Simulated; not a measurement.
# NiO2: magnetic states, part 2 of 2

The task, for NiO2: find which magnetic order is lowest.

DFT PBEsol, scalar-relativistic, plane waves, PAW for the base; runs at other levels say so in their headings and inputs. Earlier steps stand in the parts before. Steps at another level of theory say so in their titles or inputs.

## 8. Start: large parallel starting moments, with U = 4 eV

input.yaml

```yaml
crystal:
  lattice:
    - [2.4377, -1.40705, 0.0]
    - [2.4377, 1.40705, 0.0]
    - [-1.60732, 0.0, 4.52531]
  atoms:
    - { symbol: Ni, position: [0.0, 0.0, 0.0], spin: 3.5 }
    - { symbol: O, position: [0.738, 0.738, 0.231] }
    - { symbol: O, position: [0.262, 0.262, 0.769] }
basis:
  ecutwfc: 420
kpoints:
  mp_grid: { grid: [12, 12, 6] }
hamiltonian:
  xc: pbesol
  hubbard: { sites: [{ species: Ni, l: d, u_eff: 4.0 }] }
scf:
  occupations: { method: gaussian, width: 0.05 }
output:
  forces: true
  stress: true
  eigenvalues: true
  populations: true
  write_density: true
  write_potential: true
  elf: true
  volumetric_format: npy
magnetization:
  spin_polarized: true
```

Launch:

```
> dft run input.yaml --threads 1 --pin off --max-ram 2560MiB --backend cpu --events-out ev --progress --plain --runs-dir out
```

Output, shortened:

```text
Warning: where an SCF of this run starts from atoms to list the orders of its open shells, Ni (site 0, from 0) starts with 2.00 μB on its 3d shell, in the place of the 3.50 μB that the deck gives it: its open shells can hold no more by Hund's first rule. To start from spheres of the given [...]
Warning: RAYON_NUM_THREADS=1 ignored (pool sized by the plan → 1); use --threads N
Ni: projections on atomic orbitals take those of the free atom [Ne] 3s2 3p6 3d8 4s2, of charge +0.00 (hamiltonian.pseudopotentials.projection_atoms); the dataset's partial waves leave at most 1.6e-6 of an orbital's norm unspanned inside its sphere
O: projections on atomic orbitals take those of the free atom [He] 2s2 2p4, of charge +0.00 (hamiltonian.pseudopotentials.projection_atoms); the dataset's partial waves leave at most 1.9e-8 of an orbital's norm unspanned inside its sphere
[...]
Pseudopotentials: kind: paw
Pseudopotential: Ni, paw, valence charge 18, recommended cutoff 420 eV (normal), Ni.paw
Pseudopotential: O, paw, valence charge 6, recommended cutoff 420 eV (normal), O.paw
Functional definition: PBEsol
[...]
Crystal: 3 atoms, lattice volume = 31.043 Å³
[...]
WARN: the starting moments were not kept: the SCF closed with an absolute magnetisation of 3.2e-6 μB, where they sum to 3.5 μB in size (1 site). That is at most 0.1 of that sum. Measured as dr2_m measures the in/out step, that magnetisation stands 8.9e-12 eV from none, at or under the [...]
Spin contamination: 0.0000 ħ² per cell (⟨S²⟩ above its minimum at these occupations)
Per-site moments (μB) at R_I (Å): [(-1.9041581077062126e-7, 0.7929389437915166), (-5.187639798051315e-8, 0.7929389437915167), (-5.187639799999304e-8, 0.7929389437915166)]
Free energy (F): -6921.459094 eV
[...]
E sigma→0 (E₀):  -6921.459094 eV
Fermi energy:    7.352666 eV
[...]
--- Forces (eV/Å), atoms counted from 1 ---
  atom   1  Ni     0.00000000     0.00000000     0.00000000
  atom   2  O      0.23903410     0.00000000    -1.97582143
  atom   3  O     -0.23903410    -0.00000000     1.97582143
[...]
--- Stress (GPa, compression-positive) ---
      -16.340515      -0.000000       2.523097
       -0.000000     -14.657596       0.000000
        2.523097       0.000000     -19.378637
  P = ⅓ Tr σ = -16.7922 GPa (-167.922 kbar)
--- Band table (eV; the first three rows and the last of 484) ---
  k-point 0 ↑: bands = ["-96.1834", "-56.7348", "-56.7039", "-56.5838", "-11.7099", "-9.6995", "0.8566", "2.1754", "2.1916", "3.8974", "4.0010", "5.5804", "6.4057", "6.4734", "6.8053", "9.0169", "9.1523", "14.4466", "18.0200", "22.5807", "26.6124"]
[...]
Occupation matrices written to <dir>
--- Löwdin populations: 3 sites ---
  site symbol       q [e]    m [muB]
     0     Ni     16.8029    -0.0000
     1      O      6.5375     0.0000
     2      O      6.5375     0.0000
  spilling = 0.004068 (of n_electrons = 30.000000)
```

It took 4.2 min on 1 thread of Intel Xeon at 2.50GHz (Skylake/Cascade Lake), shared host; peak memory 0.9 GiB.

Site by site:

| atom | Löwdin electrons |
| --- | --- |
| Ni1 | 16.80 |
| O2 | 6.54 |
| O3 | 6.54 |

Axes a, b and c in the maps are those of this run's conventional cell (a, b, c = 4.875, 2.814, 4.802 Å).

Density in a lattice plane of the grid's cell (edges 4.88 and 4.80 Å, at 0.000 of the third edge), which holds Ni and O.

Ten even steps from '0' (0.01 e/Å³) to '9' (60.28 e/Å³):
```
631000000000000000000025
100000000000000000000012
000000000000000000000000
000000110000000000000000
000001110000000000000000
000000000000000000000000
000000000000000000000000
000000000000000000000000
000000000000000000000000
000000000000000000000000
000000000000000000000000
000000000000000000000000
000000000000000000000000
000000000000000000000000
000000000000000001110000
000000000000000001100000
000000000000000000000000
121000000000000000000000
652000000000000000000013
962000000000000000000026
```
Columns run along the first of these edges and rows up along the second, over one cell in 24 and 20 even steps from the bottom left corner. Atoms in the plane (fractional): Ni at (0.00, 0.00), O at (0.74, 0.23), O at (0.26, 0.77).

ELF in the same plane.

Ten even steps from '0' (0.00) to '9' (0.88):
```
653223566542111111113456
421257888864200000112345
212588777885200000011233
115897447885200000011122
137986568874100000000111
148998889863000000000000
158999999741000000000000
137899986410000000000000
014677642100000000000000
000122100000000000122100
000000000000000124677641
100000000000001468999873
100000000000014799999985
100000000000036898889984
111100000000147886568973
122111000000258874479851
233211000000258877788521
454321100000246888875212
665431111111124566532235
875321222221112222212357
```
Columns run along the first of these edges and rows up along the second, over one cell in 24 and 20 even steps from the bottom left corner. Atoms in the plane (fractional): Ni at (0.00, 0.00), O at (0.74, 0.23), O at (0.26, 0.77).

Both are smooth fields of the valence electrons: close to the nuclei they are not physical.

The highest ELF values outside the cores: 0.88 beside O, off the lines to its neighbours, 0.5 Å from O; 0.84 in the shell around O, 0.6 Å from O.

This run gives -2307.1530 eV/atom at zero smearing, pressure -16.79 GPa, largest force 1.990 eV/Å and a gap of 1.05 eV on the mesh. The moments have vanished. The log warns that the starting moments were lost.

## 9. Which state is lowest with U = 4 eV

All runs keep the base geometry. Energies are extrapolated to zero smearing. The moments by site are integrated in spheres around the atoms, sized by the neighbour distance.

| start | ends | energy above the lowest (meV/atom) | site moments (μB) | gap on the mesh (eV) | pressure (GPa) | CPU time |
| --- | --- | --- | --- | --- | --- | --- |
| no spin | non-magnetic (imposed) | 0.00 | none | 1.05 | -16.8 | 39 s |
| large parallel starting moments | non-magnetic | 0.00 | none over 0.05 | 1.05 | -16.8 | 4.2 min |

## 10. Summary of results

This closing draws on all 2 parts.

| quantity | value |
| --- | --- |
| magnetic state | non-magnetic from all starts in the table |
| large parallel starting moments with U = 2 eV | pressure -17.1 GPa, gap on the mesh 0.99 eV, moments lost |
| magnetic state with U = 4 eV | non-magnetic from all starts in the table |

**Reading.** All starts in the table end without moments: as far as tried, the cell is non-magnetic at this level. No start in the table with U = 4 eV keeps a moment. The listed cell is far from this method's equilibrium (-17.4 GPa, forces up to 2.12 eV/Å), so its values are not those of the relaxed crystal.
